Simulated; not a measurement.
# InH3+ (doublet): correlated methods under varied settings at distance In1–H3 = 5.757 Å

What do other methods and options give for InH3+ (doublet) at this geometry, and how long do they take?

Method: the settings change from run to run; program: unnamed code, Gaussian basis.

39 further runs of the same task are left out: 21 for a known fault of the program, 15 that didn't finish, 3 set aside as unsound or not needed.

### 1 The system

The geometry derives from a PBE0/def2-TZVP stationary point (not a proven minimum). One bond is set to the value named and the two fragments are kept rigid. No spin-orbit coupling is included. Elements past krypton take def2 core potentials.

4 atoms, charge 1, spin multiplicity 2.

Atoms are counted from 1 here; the program's logs count them from 0.

Bond lengths: In1–H4 1.668 Å.

Geometry (Å):

```xyz
4
H3In
In    0.0000   -0.0162    0.0354
H     0.0000    2.3357   -0.0336
H     0.0000   -0.4492   -5.7053
H     0.0000   -0.0457    1.7035
```

### 2 CCSD on ROHF/def2-SVP

Input file in.yaml:

```yaml
crystal:
  periodic: [false, false, false]
  atoms:
    - {symbol: In, position_ang: [0.000000, -0.016160, 0.035424]}
    - {symbol: H, position_ang: [0.000000, 2.335679, -0.033564]}
    - {symbol: H, position_ang: [0.000000, -0.449183, -5.705267]}
    - {symbol: H, position_ang: [0.000000, -0.045706, 1.703546]}
basis:
  gaussian: {orbitals: def2-SVP}
total_charge: 1
magnetization: {spin_polarized: false, initial_magnetization: 1}
correlation: {method: ccsd, electrons: all}
scf: {omitted_lower_state_checks: [cluster_reference]}
output: {forces: true}
```

Started as:

```sh
> dft run in.yaml --threads 1 --pin off --events-out ev --progress --plain --max-ram 2393MiB
```

What it wrote, shortened:

```text
Functional definition: HF
  name "HF"
  cite "Fock, Z. Phys. 61, 126 (1930) doi:10.1007/BF01340294"
  parent pbe
[...]
492 factors; integrals over basis functions are off by at most 6.8e-4 eV
[...]
mean field -5182.78257339 eV, -190.4637465558 hartree, gradient 1.6e-6 eV, S^2 0.750000; 6 other end points of the search recorded, 0 dependent functions left out
reference -5182.78257339 eV, -190.4637465558 hartree; 12, 11 occupied and 29, 30 virtual orbitals, 492 factors
second order -2.69596828 eV of doubles, -0.00000020 eV of singles
cycle   1  -3.12483509 eV  change   -4.3e-1 eV  update   1.0e-1
[...]
cycle  13  -3.69255259 eV  change    1.5e-6 eV  update   3.6e-6
[...]
Total energy: -5186.47512598 eV, -190.5994453607 hartree
Atom 0 at     0.000000    -0.016160     0.035424 Å, force    -0.000000     2.037038    -0.518684 eV/Å
Atom 1 at     0.000000     2.335679    -0.033564 Å, force     0.000000    -1.098551    -0.619178 eV/Å
Atom 2 at     0.000000    -0.449183    -5.705267 Å, force    -0.000000     0.000106     0.001698 eV/Å
Atom 3 at     0.000000    -0.045706     1.703546 Å, force    -0.000000    -0.938593     1.136165 eV/Å
Dipole moment:     0.000000    -0.120281    -0.039538 e Å
Checks for a lower state left out: cluster_reference
```

It took 4.6 s on 1 thread of Intel Xeon 6975P-C, shared host.

From the report: correlation -3.6926 eV; T1 0.029; largest double amplitude 0.32.

### 3 NEVPT2(5,3)/def2-SVP

in.yaml, as its differences from that of step 2:

```diff
@@ -11,4 +11,2 @@
 magnetization: {spin_polarized: false, initial_magnetization: 1}
-correlation: {method: ccsd, electrons: all}
-scf: {omitted_lower_state_checks: [cluster_reference]}
-output: {forces: true}
+correlation: {method: sc_nevpt2, electrons: outside_noble_gas, active_space: {window: {electrons: 5, orbitals: 3}, states: [{multiplicity: 2, weights: [1, 0.5]}]}}
```

Launched as before.

What it wrote, shortened:

```text
Functional definition: HF
  name "HF"
  cite "Fock, Z. Phys. 61, 126 (1930) doi:10.1007/BF01340294"
  parent pbe
[...]
835 factors; integrals over basis functions are off by at most 1.6e-7 eV
[...]
mean field -5182.78261468 eV, -190.4637480732 hartree, gradient 1.5e-6 eV, S^2 0.750000; 6 other end points of the search recorded, 0 dependent functions left out
reference -5182.78261468 eV, -190.4637480732 hartree; 12, 11 occupied and 29, 30 virtual orbitals, 835 factors
state -5180.82035303 eV, -190.3916362877 hartree
state -5176.31637957 eV, -190.2261183160 hartree
state -5180.82035303 eV, -190.3916362877 hartree; corrected -5183.12500683 eV, -190.4763307527 hartree
state -5176.31637957 eV, -190.2261183160 hartree; corrected -5182.88980902 eV, -190.4676873927 hartree
Total energy: -5183.04660756 eV, -190.4734496327 hartree
```

Wall time 1.2 s (1 thread of Intel Xeon 6975P-C, shared host).

From the report: 3 determinants; active occupations (of the averaged states) 2.00, 1.67, 1.33.

### 4 BCCD on ROHF/def2-SVP

in.yaml, as its differences from that of step 3:

```diff
@@ -11,2 +11,4 @@
 magnetization: {spin_polarized: false, initial_magnetization: 1}
-correlation: {method: sc_nevpt2, electrons: outside_noble_gas, active_space: {window: {electrons: 5, orbitals: 3}, states: [{multiplicity: 2, weights: [1, 0.5]}]}}
+correlation: {method: bccd, electrons: outside_noble_gas}
+scf: {omitted_lower_state_checks: [cluster_reference]}
+output: {forces: true}
```

Launched as before.

What it wrote, shortened:

```text
Functional definition: HF
  name "HF"
  cite "Fock, Z. Phys. 61, 126 (1930) doi:10.1007/BF01340294"
  parent pbe
[...]
492 factors; integrals over basis functions are off by at most 6.8e-4 eV
[...]
mean field -5182.78257339 eV, -190.4637465558 hartree, gradient 1.6e-6 eV, S^2 0.750000; 6 other end points of the search recorded, 0 dependent functions left out
9 core orbitals not correlated: weight in the atoms' cores, before any rotation towards them, 0.998 or more for the frozen orbitals, at most 0.002 for the correlated occupied ones
reference -5182.78257339 eV, -190.4637465558 hartree; 3, 2 occupied and 29, 30 virtual orbitals, 492 factors
second order -1.61536156 eV of doubles, -0.00000020 eV of singles
cycle   1  -2.07943705 eV  change   -4.6e-1 eV  update   9.9e-2
[...]
cycle  43  -2.57918210 eV  change    1.3e-6 eV  update   5.7e-7
[...]
Total energy: -5185.36175549 eV, -190.5585297498 hartree
Atom 0 at     0.000000    -0.016160     0.035424 Å, force     0.000000     2.006339    -0.760847 eV/Å
Atom 1 at     0.000000     2.335679    -0.033564 Å, force    -0.000000    -1.064857    -0.619189 eV/Å
Atom 2 at     0.000000    -0.449183    -5.705267 Å, force     0.000000     0.000069     0.001358 eV/Å
Atom 3 at     0.000000    -0.045706     1.703546 Å, force    -0.000000    -0.941551     1.378678 eV/Å
Dipole moment:    -0.000000    -0.137191    -0.055193 e Å
Checks for a lower state left out: cluster_reference
```

Wall time 3 s (1 thread of Intel Xeon 6975P-C, shared host).

From the report: correlation -2.5792 eV; largest double amplitude 0.33.

### 5 MP2 on ROHF/def2-SVP

in.yaml, as its differences from that of step 4:

```diff
@@ -11,4 +11,3 @@
 magnetization: {spin_polarized: false, initial_magnetization: 1}
-correlation: {method: bccd, electrons: outside_noble_gas}
-scf: {omitted_lower_state_checks: [cluster_reference]}
-output: {forces: true}
+correlation: {method: mp2, electrons: all}
+scf: {lower_state_search: light}
```

Launched as before.

What it wrote:

```text
Functional definition: HF
  name "HF"
  cite "Fock, Z. Phys. 61, 126 (1930) doi:10.1007/BF01340294"
  parent pbe
  exchange = exact_x
  correlation = 0
492 factors; integrals over basis functions are off by at most 6.8e-4 eV
mean field evaluation 1: about -5176.5041 eV, gradient 9.9e0 eV
mean field evaluation 2: about -5176.5243 eV, gradient 9.9e0 eV
mean field evaluation 4: about -5182.5782 eV, gradient 5.1e0 eV
mean field evaluation 8: about -5181.4348 eV, gradient 5.0e0 eV
mean field evaluation 16: about -5182.7826 eV, gradient 1.6e-6 eV
mean field evaluation 32: about -5175.3669 eV, gradient 2.0e0 eV
mean field evaluation 64: about -5182.7784 eV, gradient 6.9e-1 eV
mean field -5182.78257339 eV, -190.4637465558 hartree, gradient 1.6e-6 eV, S^2 0.750000; 6 other end points of the search recorded, 0 dependent functions left out
unrestricted determinant -5183.94501604 eV, -190.5064655353 hartree, S^2 1.7839
reference -5182.78257339 eV, -190.4637465558 hartree; 12, 11 occupied and 29, 30 virtual orbitals, 492 factors
second order -2.69596828 eV of doubles, -0.00000020 eV of singles
Total energy: -5185.47854187 eV, -190.5628215700 hartree
```

Run time: 0.57 s. Hardware: 1 thread of Intel Xeon 6975P-C, shared host.

### 6 BCCD/def2-TZVP

in.yaml, as its differences from that of step 5:

```diff
@@ -8,6 +8,6 @@
 basis:
-  gaussian: {orbitals: def2-SVP}
+  gaussian: {orbitals: def2-TZVP}
 total_charge: 1
-magnetization: {spin_polarized: false, initial_magnetization: 1}
-correlation: {method: mp2, electrons: all}
-scf: {lower_state_search: light}
+magnetization: {spin_polarized: true, initial_magnetization: 1}
+hamiltonian: {xc: {name: PBE}}
+correlation: {method: bccd, electrons: outside_noble_gas}
```

Launched as before.

What it wrote, shortened:

```text
Functional definition: PBE
  name "PBE"
  cite "Perdew, Burke & Ernzerhof, Phys. Rev. Lett. 77, 3865 (1996) doi:10.1103/PhysRevLett.77.3865"
  parent pbe
[...]
637 factors; integrals over basis functions are off by at most 1.0e-3 eV
[...]
mean field -5209.18452995 eV, -191.4340005636 hartree, gradient 1.9e-6 eV, S^2 1.381583; 8 other end points of the search recorded, 0 dependent functions left out
9 core orbitals not correlated: weight in the atoms' cores, before any rotation towards them, 0.992 or more for the frozen orbitals, at most 0.006 for the correlated occupied ones
reference -5182.96539750 eV, -190.4704652178 hartree; 3, 2 occupied and 56, 57 virtual orbitals, 637 factors
second order -1.21921598 eV of doubles, -0.71782397 eV of singles
cycle   1  -2.24183565 eV  change   -3.0e-1 eV  update   6.4e-2
[...]
cycle  25  -2.45131303 eV  change    2.0e-6 eV  update   1.6e-6
Total energy: -5185.41671052 eV, -190.5605493100 hartree
```

It took 11 s on 1 thread of Intel Xeon 6975P-C, shared host; peak memory 0.27 GiB.

From the report: ⟨S²⟩ of the determinant 1.382 (pure doublet: 0.75); correlation -2.4513 eV; largest double amplitude 0.23. The determinant is far from a pure spin state, so its energy mixes those of several spin states (harmless only where they are near-degenerate, as at dissociation).

### 7 CCSD/def2-SVP

in.yaml, as its differences from that of step 6:

```diff
@@ -8,6 +8,7 @@
 basis:
-  gaussian: {orbitals: def2-TZVP}
+  gaussian: {orbitals: def2-SVP}
 total_charge: 1
 magnetization: {spin_polarized: true, initial_magnetization: 1}
-hamiltonian: {xc: {name: PBE}}
-correlation: {method: bccd, electrons: outside_noble_gas}
+hamiltonian: {xc: {name: PBE0}}
+correlation: {method: ccsd, electrons: all}
+output: {forces: true}
```

The command is unchanged.

What it wrote, shortened:

```text
Functional definition: PBE0
  name "PBE0"
  cite "Adamo & Barone, J. Chem. Phys. 110, 6158 (1999) doi:10.1063/1.478522"
  cite "Perdew, Burke & Ernzerhof, Phys. Rev. Lett. 77, 3865 (1996) doi:10.1103/PhysRevLett.77.3865"
  parent pbe
[...]
492 factors; integrals over basis functions are off by at most 6.8e-4 eV
[...]
mean field -5208.90414410 eV, -191.4236965735 hartree, gradient 3.9e-6 eV, S^2 1.544615; 10 other end points of the search recorded, 0 dependent functions left out
reference -5183.74140627 eV, -190.4989830143 hartree; 12, 11 occupied and 29, 30 virtual orbitals, 492 factors
second order -2.11339478 eV of doubles, -0.22524983 eV of singles
cycle   1  -2.48079052 eV  change   -1.4e-1 eV  update   5.8e-2
[...]
cycle  21  -2.71244860 eV  change   -2.4e-7 eV  update   3.3e-7
WARN: the results are in doubt because among natural orbitals full CI differs from the method by -0.096 eV
[...]
Total energy: -5186.45385487 eV, -190.5986636616 hartree
Atom 0 at     0.000000    -0.016160     0.035424 Å, force    -0.000000     1.635191    -0.649254 eV/Å
Atom 1 at     0.000000     2.335679    -0.033564 Å, force    -0.000000    -0.866695    -0.505235 eV/Å
Atom 2 at     0.000000    -0.449183    -5.705267 Å, force     0.000000     0.000124     0.001812 eV/Å
Atom 3 at     0.000000    -0.045706     1.703546 Å, force    -0.000000    -0.768621     1.152677 eV/Å
Dipole moment:    -0.000000    -0.074131    -0.019466 e Å
In doubt: among natural orbitals full CI differs from the method by -0.096 eV
```

It took 13 s on 1 thread of Intel Xeon 6975P-C, shared host.

From the report: ⟨S²⟩ of the determinant 1.545 (pure doublet: 0.75); correlation -2.7124 eV; T1 0.026; largest double amplitude 0.14. The determinant is far from a pure spin state, so its energy mixes those of several spin states (harmless only where they are near-degenerate, as at dissociation). The orbitals are Kohn-Sham ones, so correlation energy and T1 don't compare with those on Hartree-Fock orbitals. The program marks this result as in doubt; its last lines say why.

### 8 All runs side by side

Where basis and cores are those of an earlier FCI/def2-SVP run (-5185.4565 eV), and the state is the same kind, the miss against it is given. † marks a result that the program doubts.

| level | correlated | functions | energy (eV) | from FCI (meV) | time |
| --- | --- | --- | --- | --- | --- |
| CCSD on ROHF/def2-SVP | all | 41 | -5186.4751 |  | 4.6 s |
| NEVPT2(5,3)/def2-SVP (mean of several states) | outside noble gas | 41 | -5183.0466 |  | 1.2 s |
| BCCD on ROHF/def2-SVP | outside noble gas | 41 | -5185.3618 | 94.7 | 3 s |
| MP2 on ROHF/def2-SVP | all | 41 | -5185.4785 |  | 0.57 s |
| BCCD/def2-TZVP (on PBE orbitals) | outside noble gas | 68 | -5185.4167 |  | 11 s |
| CCSD/def2-SVP (on PBE0 orbitals) † | all | 41 | -5186.4539 |  | 13 s |

### 9 Results

| quantity | value |
| --- | --- |
| runs | 6 |
| quickest | MP2 on ROHF/def2-SVP, 0.57 s |
| slowest | CCSD/def2-SVP (on PBE0 orbitals) †, 13 s |

In words: Total energies in different bases, with other cores or another treatment of relativity can't be set against each other. CCSD/def2-SVP (on PBE0 orbitals) † took 22 times as long as MP2 on ROHF/def2-SVP; the jobs differ in more than the method.
